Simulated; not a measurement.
# Na3CdMo: a trial structure relaxed, part 3 of 3

The task: take a trial cell of Na3CdMo to zero force and stress.

DFT PBE, scalar-relativistic, plane waves, PAW. Earlier steps stand in the parts before.

## 6. Changing settings: dr2_threshold 1.0e-09

Input file input.yaml:

```yaml
crystal:
  lattice:
    - [6.0022820632, 0.0, 0.0]
    - [0.0, 6.0022820632, 0.0]
    - [0.0, 0.0, 6.0022820632]
  atoms:
    - { symbol: Na, position: [0.5, 0.0, 0.0] }
    - { symbol: Na, position: [0.0, 0.5, 0.0] }
    - { symbol: Na, position: [0.0, 0.0, 0.5] }
    - { symbol: Cd, position: [0.5, 0.5, 0.5] }
    - { symbol: Mo, position: [0.0, 0.0, 0.0], spin: 3.77 }
basis:
  ecutwfc: 420
kpoints:
  mp_grid: { grid: [8, 8, 8] }
hamiltonian:
  xc: pbe
scf:
  occupations: { method: gaussian, width: 0.1 }
  convergence: { dr2_threshold: 1.0e-09 }
output:
  forces: true
  eigenvalues: true
  stress: true
magnetization:
  spin_polarized: true
```

Launch:

```
$ dft run input.yaml --threads 1 --pin off --max-ram 2048MiB --backend cpu --events-out ev --progress --plain --runs-dir out
```

Output:

```text
Warning: output.stress: scf.convergence.dr2_threshold = 1e-9 eV is looser than the 5e-10 eV advised for a printed stress (1e-10 eV for each atom of the cell: 5). What an SCF threshold leaves in a stress goes as its square root, and in the free energy as the threshold itself, and one threshold admits the most on a small cell: of the crystals measured, under no hybrid functional and no lock of the moments, on runs that ended without the residual-converged pass, on stresses that held no estimate of that error, the worst erred by over 100 MPa in a component at 1e-7 eV an atom and by under 5 at 1e-10. Set scf.convergence.dr2_threshold to 5e-10 eV or tighter. The threshold is an SCF's pass mark: one that does not reach it within its budget of iterations ends unconverged, or closes short of it on a stop that the run arms, and scf.convergence.dr2_threshold's page says what that costs each kind of run
Warning: RAYON_NUM_THREADS=1 ignored (pool sized by the plan → 1); use --threads N
Engine: dft, aarch64-unknown-linux-gnu
Pseudopotentials: kind: paw
Pseudopotential: Na, paw, valence charge 9, recommended cutoff 420 eV (normal), Na.paw
Pseudopotential: Cd, paw, valence charge 20, recommended cutoff 420 eV (normal), Cd.paw
Pseudopotential: Mo, paw, valence charge 14, recommended cutoff 420 eV (normal), Mo.paw
Functional definition: PBE
  parameter kappa = 0.804
  parameter beta = 0.06672455060314922
  exchange = pbe_x(kappa = kappa, mu = beta*pi^2/3)
  correlation = pbe_c(beta = beta)
Crystal: 5 atoms, lattice volume = 216.247 Å³
Basis set: ecut = 420 eV, 4169 PW (Γ), exchange–correlation on 90×90×90 points (8 copies of the dense FFT grid, shifted against one another)
Bands: 39, of which v1, the nominal top of the filled ones, is band 31 counted from 1 (30 counted from 0)
Symmetry: 48 space group operations
Space group: Pm-3m (ITA 221), of the structure as read, at distance tolerance 6.0e-5 Å
Magnetic group: BNS 221.92 (UNI 1594), of the structure as read, at distance tolerance 6.0e-5 Å
k-points: 35 of 512
Non-local potential: Na, projectors of the file, l = 0: 3, l = 1: 2, l = 2: 1
Non-local potential: Cd, projectors of the file, l = 0: 3, l = 1: 2, l = 2: 2, l = 3: 1
Non-local potential: Mo, projectors of the file, l = 0: 3, l = 1: 2, l = 2: 2, l = 3: 1
PAW form: soft (Blöchl's): semilocal exchange-correlation on the pseudo side does not see the compensation charge
PAW one-centre angular grid: Na, 110 points (default); XC on 64 Gauss nodes
PAW one-centre angular grid: Cd, 590 points (default); XC on 64 Gauss nodes
PAW one-centre angular grid: Mo, 590 points (default); XC on 64 Gauss nodes
Initial density: superposition of atomic densities (chi_scale 0.1, normalization cell, long waves kept (reshape's long-wave potential 0.01 eV rms))
Starting moments: Σ|m| = 3.77 μB on 1 of 5 sites
Initial wavefunctions: pseudopotential atomic-orbital guess
Functional: x = pbe(κ = 0.804, μ = 0.2195149727645171), c = pbe(β = 0.06672455060314922)
SCF iter   1: F=—  HF=-17665.345865 eV  |F-HF|=—  |Δ(HF+E_count)|=         —  Δρ=3.12e-2 (↑3.12e-2 ↓2.12e-2)  dr2=1.30e1  dr2_m=1.03e-1  M=4.755 μB ∫|m|=4.789 μB  β_m=0.30  ethr=3.10e-3  ⟨swp⟩=6.4  Hψ=10412  notcnv=0
Mixer restart at iter 1: flushing history
preconditioner: auto → Kerker (q_TF=auto, 2.209 Å⁻¹)  [metal: Δε(μ)=0.028 eV  Ē_g=6.891 eV  σ=0.100 eV  W_gap=0.16  n_scr=32 (ndim 8)  ℏωp=11.6 eV  f_vac=0.052  D(μ)=3.09/eV (n_scr^D=18)]
spin=Collinear: Kerker preconditioning applied to the charge; magnetization (m = ρ↑ − ρ↓) channel mixes plain (no charge-response kernel on spin).
SCF iter   2: F=—  HF=-17664.516921 eV  |F-HF|=—  |Δ(HF+E_count)|=   8.29e-1  Δρ=1.70e-2 (↑1.26e-2 ↓1.70e-2)  dr2=4.46e0  dr2_m=4.06e-2  M=4.992 μB ∫|m|=5.028 μB  β_m=0.48  ethr=3.10e-3  ⟨swp⟩=3.0  Hψ=5616  notcnv=0  defer=108
SCF iter   3: F=—  HF=-17663.638032 eV  |F-HF|=—  |Δ(HF+E_count)|=   8.79e-1  Δρ=7.04e-3 (↑7.04e-3 ↓6.90e-3)  dr2=1.44e-1  dr2_m=7.51e-2  M=5.247 μB ∫|m|=5.291 μB  β_m=0.74  ethr=3.10e-3  ⟨swp⟩=3.0  Hψ=5614  notcnv=0  defer=108
SCF iter   4: F=—  HF=-17663.728592 eV  |F-HF|=—  |Δ(HF+E_count)|=   9.06e-2  Δρ=1.31e-3 (↑1.31e-3 ↓9.29e-4)  dr2=1.27e-2  dr2_m=5.36e-4  M=5.209 μB ∫|m|=5.273 μB  β_m=0.80  ethr=2.35e-4  ⟨swp⟩=2.1  Hψ=5342  notcnv=0  defer=119
SCF iter   5: F=—  HF=-17663.741764 eV  |F-HF|=—  |Δ(HF+E_count)|=   1.32e-2  Δρ=5.52e-4 (↑5.52e-4 ↓3.67e-4)  dr2=2.33e-3  dr2_m=8.92e-5  M=5.169 μB ∫|m|=5.250 μB  β_m=0.90  ethr=2.08e-5  ⟨swp⟩=2.0  Hψ=3088  notcnv=0  defer=119
SCF iter   6: F=—  HF=-17663.743731 eV  |F-HF|=—  |Δ(HF+E_count)|=   1.97e-3  Δρ=1.23e-4 (↑1.22e-4 ↓1.23e-4)  dr2=2.84e-4  dr2_m=2.04e-6  M=5.137 μB ∫|m|=5.238 μB  β_m=0.95  ethr=3.82e-6  ⟨swp⟩=2.0  Hψ=3773  notcnv=0  defer=120
SCF iter   7: F=—  HF=-17663.743854 eV  |F-HF|=—  |Δ(HF+E_count)|=   1.23e-4  Δρ=7.21e-5 (↑7.21e-5 ↓5.57e-5)  dr2=8.62e-5  dr2_m=6.88e-7  M=5.135 μB ∫|m|=5.240 μB  β_m=0.94  ethr=4.65e-7  ⟨swp⟩=2.4  Hψ=3799  notcnv=0  defer=120
SCF iter   8: F=—  HF=-17663.743941 eV  |F-HF|=—  |Δ(HF+E_count)|=   8.70e-5  Δρ=3.22e-5 (↑3.22e-5 ↓2.12e-5)  dr2=1.03e-5  dr2_m=8.80e-7  M=5.134 μB ∫|m|=5.241 μB  β_m=0.97  ethr=1.41e-7  ⟨swp⟩=2.4  Hψ=4359  notcnv=0  defer=120
SCF iter   9: F=—  HF=-17663.743944 eV  |F-HF|=—  |Δ(HF+E_count)|=   2.72e-6  Δρ=6.90e-6 (↑6.90e-6 ↓6.23e-6)  dr2=4.16e-7  dr2_m=4.09e-8  M=5.135 μB ∫|m|=5.241 μB  β_m=0.98  ethr=1.69e-8  ⟨swp⟩=2.0  Hψ=3092  notcnv=0  defer=120
SCF iter  10: F=—  HF=-17663.743944 eV  |F-HF|=—  |Δ(HF+E_count)|=   2.19e-7  Δρ=2.90e-6 (↑2.90e-6 ↓2.82e-6)  dr2=1.11e-7  dr2_m=3.61e-9  M=5.136 μB ∫|m|=5.241 μB  β_m=0.99  ethr=6.83e-10  ⟨swp⟩=2.0  Hψ=3880  notcnv=0  defer=120
SCF iter  11: F=—  HF=-17663.743944 eV  |F-HF|=—  |Δ(HF+E_count)|=   6.71e-8  Δρ=1.94e-6 (↑1.93e-6 ↓1.94e-6)  dr2=2.71e-8  dr2_m=2.12e-10  M=5.136 μB ∫|m|=5.241 μB  β_m=0.89  ethr=1.82e-10  ⟨swp⟩=2.0  Hψ=4789  notcnv=0  defer=120
SCF iter  12: F=—  HF=-17663.743944 eV  |F-HF|=—  |Δ(HF+E_count)|=   6.26e-9  Δρ=3.84e-7 (↑3.49e-7 ↓3.84e-7)  dr2=1.65e-9  dr2_m=6.37e-11  M=5.136 μB ∫|m|=5.241 μB  β_m=0.95  ethr=4.45e-11  ⟨swp⟩=2.0  Hψ=4781  notcnv=0  defer=120
SCF iter  13: F=—  HF=-17663.743944 eV  |F-HF|=—  |Δ(HF+E_count)|=   3.48e-9  Δρ=1.88e-7 (↑1.88e-7 ↓1.88e-7)  dr2=4.65e-10  dr2_m=1.71e-11  M=5.136 μB ∫|m|=5.241 μB  β_m=0.97  ethr=2.71e-12  ⟨swp⟩=2.0  Hψ=3508  notcnv=0  defer=120
SCF iter  14: F=-17663.743944 eV  HF=-17663.743944 eV  |F-HF|=1.46e-11  |Δ(HF+E_count)|=  4.95e-10  Δρ=6.03e-8 (↑6.03e-8 ↓4.88e-8)  dr2=5.40e-11  dr2_m=1.48e-12  M=5.136 μB ∫|m|=5.241 μB  ethr=1.00e-12  ⟨swp⟩=8.7  Hψ=10692  notcnv=0
SCF 1 converged in 14 iterations: F = -17663.743944 eV  dr2 = 5.40e-11
the search or the solves at the SCF's close seem to have found levels that the self-consistency loop had missed (the run counts 2). By its estimate they hold under 1e-12 electrons; where the run keeps them, the occupations were computed again with them
SCF converged after 14 iterations
Magnetization: 5.1359 μB (33.0680 up, 27.9320 down)
Absolute magnetization: 5.2412 μB (∫|ρ↑−ρ↓|, with the PAW one-centre terms)
Spin contamination: 0.1094 ħ² per cell (⟨S²⟩ above its minimum at these occupations)
Per-site moments (μB) at R_I (Å): [(0.05935880166427721, 1.2379706755350002), (0.05935880166427772, 1.2379706755350002), (0.0593588016642777, 1.2379706755350002), (-0.003942564833293041, 1.7507549191617793), (3.7212163949193875, 1.2379706755350002)]
Free energy (F): -17663.743944 eV
Harris-Foulkes:  -17663.743944 eV  (|F-HF|=1.46e-11)
Internal energy: -17663.726942 eV  (E = F + TS)
E sigma→0 (E₀):  -17663.735443 eV
Entropy (-TS):   -0.017002 eV (-3.400 meV/atom)
Fermi energy:    2.784314 eV
--- Per-component energies (eV) ---
  E_band       = -1614.077450
  E_kinetic    = 1304.787799
  E_local      = -10700.527829  (includes V_loc(G=0)·N_el)
  E_nonlocal   = 527.606327
  E_hartree    = 4326.861597
  E_xc         = -470.409305
  E_vxc        = -591.657109  (∫ρ·V_xc dr)
  E_paw        = -8076.702079  (= ΣΔE_a)
  E_vpaw       = -808.010133  (= ΣTr[D̂ρ^β])
  E_aug_tail   = -0.000021  (compensation charges beyond the density's cutoff)
  E_ewald      = -4575.343431
  E_smearing   = -0.017002  (= −TS)
  E_closure    = -0.000000  (closes the sum)
  Σ components = -17663.743944   (vs F -17663.743944, Δ=0.00e0)
--- Forces (eV/Å), atoms counted from 1 ---
  atom   1  Na     0.00000000    -0.00000000    -0.00000000
  atom   2  Na     0.00000000    -0.00000000     0.00000000
  atom   3  Na     0.00000000    -0.00000000    -0.00000000
  atom   4  Cd     0.00000000     0.00000000     0.00000000
  atom   5  Mo    -0.00000000     0.00000000     0.00000000
  max |Σ_I F_I| component: 2.49e-28 eV/Å
--- Stress (GPa, compression-positive) ---
        0.022414       0.000000       0.000000
        0.000000       0.022414       0.000000
        0.000000       0.000000       0.022414
  P = ⅓ Tr σ = 0.0224 GPa (0.224 kbar)
--- Band table (eV; the first three rows and the last of 70) ---
  k-point 0 ↑: bands = ["-99.7037", "-60.7600", "-60.7600", "-60.7600", "-59.2344", "-50.0831", "-50.0829", "-50.0829", "-33.4883", "-33.4883", "-33.4883", "-22.0305", "-22.0305", "-22.0305", "-21.9923", "-21.9923", "-21.9923", "-21.9918", "-21.9918", "-21.9918", "-5.5516", "-5.5516", "-5.5496", "-5.5496", "-5.5496", "-1.1626", "0.6520", "0.6520", "0.9737", "0.9737", "0.9737", "1.1904", "3.3909", "3.3909", "3.3909", "5.6514", "5.6514", "6.4480", "6.4480"]
  k-point 1 ↑: bands = ["-99.7037", "-60.7600", "-60.7600", "-60.7600", "-59.2344", "-50.0831", "-50.0829", "-50.0829", "-33.4883", "-33.4883", "-33.4882", "-22.0309", "-22.0304", "-22.0304", "-21.9924", "-21.9923", "-21.9923", "-21.9918", "-21.9918", "-21.9918", "-5.5515", "-5.5510", "-5.5498", "-5.5498", "-5.5496", "-1.1000", "0.6546", "0.6640", "0.9645", "0.9645", "0.9745", "1.0808", "3.2995", "3.4633", "3.4633", "5.6921", "5.8357", "6.0918", "6.2621"]
  k-point 2 ↑: bands = ["-99.7037", "-60.7600", "-60.7600", "-60.7600", "-59.2344", "-50.0831", "-50.0830", "-50.0829", "-33.4883", "-33.4883", "-33.4879", "-22.0321", "-22.0304", "-22.0304", "-21.9925", "-21.9923", "-21.9923", "-21.9919", "-21.9919", "-21.9918", "-5.5514", "-5.5502", "-5.5502", "-5.5495", "-5.5495", "-0.9154", "0.5970", "0.6609", "0.8760", "0.9432", "0.9432", "0.9763", "3.2097", "3.6684", "3.6684", "5.1479", "5.8036", "5.8036", "5.8113"]
  k-point 34 ↓: bands = ["-99.7011", "-60.7570", "-60.7570", "-60.7570", "-56.8460", "-50.0645", "-50.0645", "-50.0645", "-30.8242", "-30.8242", "-30.8242", "-22.0103", "-22.0031", "-22.0031", "-21.9834", "-21.9834", "-21.9834", "-21.9784", "-21.9784", "-21.9784", "-5.5487", "-5.5487", "-5.5487", "-5.5420", "-5.5420", "0.4819", "2.2699", "2.6111", "2.6111", "2.6111", "3.3354", "3.3354", "3.3354", "3.6477", "3.6477", "4.6226", "4.6226", "4.6226", "10.1158"]
```

It took 54 s on 1 thread of Arm Neoverse V1, shared host; peak memory 0.73 GiB.

```tsv
run	ending	energy change	pressure (GPa)	gap (eV)	abs. moment (μB)	force (eV/Å)	cycles	time
step 5	converged	0	0.0	0.00	5.24	0.00	-	3.1 min
variant	converged	0.0 meV/atom	0.0	0.00	5.24	0.00	14	54 s
```

Same state: the changed convergence setting leaves the energy within 0.5 meV/atom.

## 7. Second relaxation, mesh chosen anew

Input file input.yaml:

```yaml
crystal:
  lattice:
    - [6.0022820632, 0.0, 0.0]
    - [0.0, 6.0022820632, 0.0]
    - [0.0, 0.0, 6.0022820632]
  atoms:
    - { symbol: Na, position: [0.5, 0.0, 0.0] }
    - { symbol: Na, position: [0.0, 0.5, 0.0] }
    - { symbol: Na, position: [0.0, 0.0, 0.5] }
    - { symbol: Cd, position: [0.5, 0.5, 0.5] }
    - { symbol: Mo, position: [0.0, 0.0, 0.0], spin: 4.09 }
basis:
  ecutwfc: 420
kpoints:
  mp_grid: { grid: [6, 6, 6] }
hamiltonian:
  xc: pbe
scf:
  occupations: { method: gaussian, width: 0.1 }
output:
  forces: true
  stress: true
  eigenvalues: true
  populations: true
magnetization:
  spin_polarized: true
relax:
  adjacent_minimum: "off"
  f_tol: 0.01
  max_steps: 80
  cell: { stress_tol: 0.05 }
```

Launch:

```
$ dft run input.yaml --threads 1 --pin off --max-ram 2048MiB --backend cpu --events-out ev --progress --plain --runs-dir out
```

Output, cut to the lines that bear on the results:

```text
Warning: RAYON_NUM_THREADS=1 ignored (pool sized by the plan → 1); use --threads N
[...]
[... 5 set-up lines as earlier in the session ...]
[...]
Crystal: 5 atoms, lattice volume = 216.247 Å³
[...]
    - [0.0, 0.0, 6.0022820632]
  atoms:
    - { symbol: Na, position: [0.5, 0.0, 0.0] }
    - { symbol: Na, position: [0.0, 0.5, 0.0] }
    - { symbol: Na, position: [0.0, 0.0, 0.5] }
    - { symbol: Cd, position: [0.5, 0.5, 0.5] }
    - { symbol: Mo, position: [0.0, 0.0, 0.0] }
--- Löwdin populations: 5 sites ---
  site symbol       q [e]    m [muB]
     0     Na      8.8789     0.0404
     1     Na      8.8789     0.0404
     2     Na      8.8789     0.0404
     3     Cd     19.7400     0.0112
     4     Mo     14.3077     4.9497
  spilling = 0.005176 (of n_electrons = 61.000000)
```

Wall time 51 s (1 thread of Arm Neoverse V1, shared host); peak memory 0.63 GiB.

The steps of the relaxation:

```
step  E - E(step 1) (eV/cell)  largest force component (eV/Å)  pressure (GPa)  volume (Å³)
   1                   0.0000                          0.0000            0.02       216.25
   2                   0.0000                          0.0000            0.02       216.25
```

Step 1 is the start. Step 2 repeats the geometry before it on a plane-wave basis chosen anew for that cell, so its energy need not be comparable with the rows above.

|  | before | after | change |
| --- | --- | --- | --- |
| a (Å) | 6.002 | 6.002 | 0.0 % |
| b (Å) | 6.002 | 6.002 | 0.0 % |
| c (Å) | 6.002 | 6.002 | 0.0 % |
| volume (Å³/atom) | 43.25 | 43.25 | 0.0 % |
| shortest distance (Å) | 3.001 | 3.001 | 0.0 % |
| space group (0.01 Å) | Pm-3m | Pm-3m | same |

The run keeps the 48 symmetry operations of the start, so it could not have lowered the symmetry.

Per atom:

```tsv
atom	moment in the atom's sphere (μB)	Löwdin electrons
Na1	0.06	8.88
Na2	0.06	8.88
Na3	0.06	8.88
Cd4	-0.01	19.74
Mo5	3.71	14.31
```

The Löwdin counts miss 0.32 of the 61 electrons, which the atomic orbitals do not span, so they are no charges.

## 8. A further run, with the input changed

Input file input.yaml:

```yaml
crystal:
  lattice:
    - [6.0022820632, 0.0, 0.0]
    - [0.0, 6.0022820632, 0.0]
    - [0.0, 0.0, 6.0022820632]
  atoms:
    - { symbol: Na, position: [0.5, 0.0, 0.0], spin: 2.0 }
    - { symbol: Na, position: [0.0, 0.5, 0.0] }
    - { symbol: Na, position: [0.0, 0.0, 0.5] }
    - { symbol: Cd, position: [0.5, 0.5, 0.5] }
    - { symbol: Mo, position: [0.0, 0.0, 0.0], spin: 4.09 }
basis:
  ecutwfc: 420
kpoints:
  mp_grid: { grid: [6, 6, 6] }
hamiltonian:
  xc: pbe
scf:
  occupations: { method: gaussian, width: 0.1 }
  max_iter: 60
output:
  forces: true
  eigenvalues: true
  stress: true
```

Launch:

```
$ dft run input.yaml --threads 1 --pin off --max-ram 2048MiB --backend cpu --events-out ev --progress --plain --runs-dir out
```

Output:

```text
Error: inconsistent input (magnetization.spin_polarized): false but per-atom `spin:`, `per_species`, `initial_magnetization`, `magnetic_field`, or `spin_locking` is set
```

Wall time 0.02 s (1 thread of Arm Neoverse V1, shared host); peak memory 0.03 GiB.

## 9. Diagnosis

Nothing was computed: the input was turned down at the start. It says: «inconsistent input (magnetization.spin_polarized): false but per-atom `spin:`, `per_species`, `initial_magnetization`, `magnetic_field`, or `spin_locking` is set»

In the input, magnetization.spin_polarized is missing. Starting moments are given, but spin polarisation is off.

Fix: switch spin polarisation on, or remove the moments.

## 10. Summary of results

This closing draws on all 3 parts. Changes of volume or cell count from the first structure of part 1.

| quantity | value |
| --- | --- |
| symmetry at the end (tolerance 0.05 Å) | space group Pm-3m (No. 221) |
| conventional cell | a = 6.002 Å, b = 6.002 Å, c = 6.002 Å, α = 90.00°, β = 90.00°, γ = 90.00° |
| volume | 43.25 Å³/atom |
| energy over the elements | +1.20 eV/atom |
| gap on the mesh | none (metal) |
| total moment | 5.06 μB/cell |

The space group Pm-3m (No. 221) is kept, and the volume per atom grows by 124.5 % from the first guess. With a positive formation energy it can't be a ground state. No finished test with a distortion of lower symmetry is shown, so the end may be a saddle point. Other magnetic orders were not searched.
